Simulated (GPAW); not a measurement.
Runs of GPAW 26.7.0 on AlSn. Symmetry: P-6m2, No. 187, hexagonal system. The conventional cell has a = 4.198 Å, b = 4.198 Å, c = 3.307 Å, α = 90.00°, β = 90.00°, γ = 120.00°. Sn (site symmetry -6m2) is surrounded by 6 Al at 2.93 Å and 2 Sn at 3.31 Å. Al (site symmetry -6m2) has 6 Sn at 2.93 Å and 2 Al at 3.31 Å as nearest neighbours. The cell comes from a database or a generator and needn't be the stable form of this composition.

```tsv
task	level	potentials or basis	spin	cell	band path	band points	spin axis theta (degrees)	spin axis phi (degrees)	eigensolver	pressure (GPa)
band structure	revTPSS	GPAW PAW data sets (gpaw-data 1.2.1), pw	SOC, no magnetisation	as given	GMKGALHA,LM,KH	60	0	0	davidson	(a)
band structure	PBE	GPAW PAW data sets (gpaw-data 1.2.1), pw	SOC, no magnetisation	as given	GMKGALHA,LM,KH	80	54.7	45	-	-0.3
band structure	OLYP	PAW data sets generated in the run's folder for this functional, pw	SOC, no magnetisation	as given	GMKGALHA,LM,KH	60	90	45	davidson	-0.5
relaxation of cell and atoms	SCAN+D3(BJ)	GPAW PAW data sets (gpaw-data 1.2.1), pw	off	relaxed	-	-	-	-	-	0.0
band structure	TASK	GPAW PAW data sets (gpaw-data 1.2.1), pw	SOC, no magnetisation	as given	GMKGALHA,LM,KH	100	90	45	-	1.1
```

Alike in all rows: k mesh 6 × 6 × 7; cutoff (eV) 600; smearing fermi-dirac 0.05 eV.

Problem. Estimate the missing entries.

Solution. (a) -2.6.

Caveats: spin-orbit coupling was added after a scalar SCF, so levels and gaps hold it while energy, forces, pressure and moments don't (some runs); the PAW data sets were made with another functional, which shifts forces and pressure a little (some runs); the real-space grid changes only in steps as the cell moves (some runs); pairwise dispersion overbinds metals, which lowers pressure and volume (some runs).

Wall times with 2 atoms in the input: OLYP band structure, 36 s; PBE band structure, 44 s; revTPSS band structure, 2.1 min; TASK band structure, 2.8 min; SCAN+D3(BJ) cell relaxation, 12 min. They ran on one thread of Arm Neoverse V1. This isn't a like-for-like benchmark. The hosts were shared with other jobs.
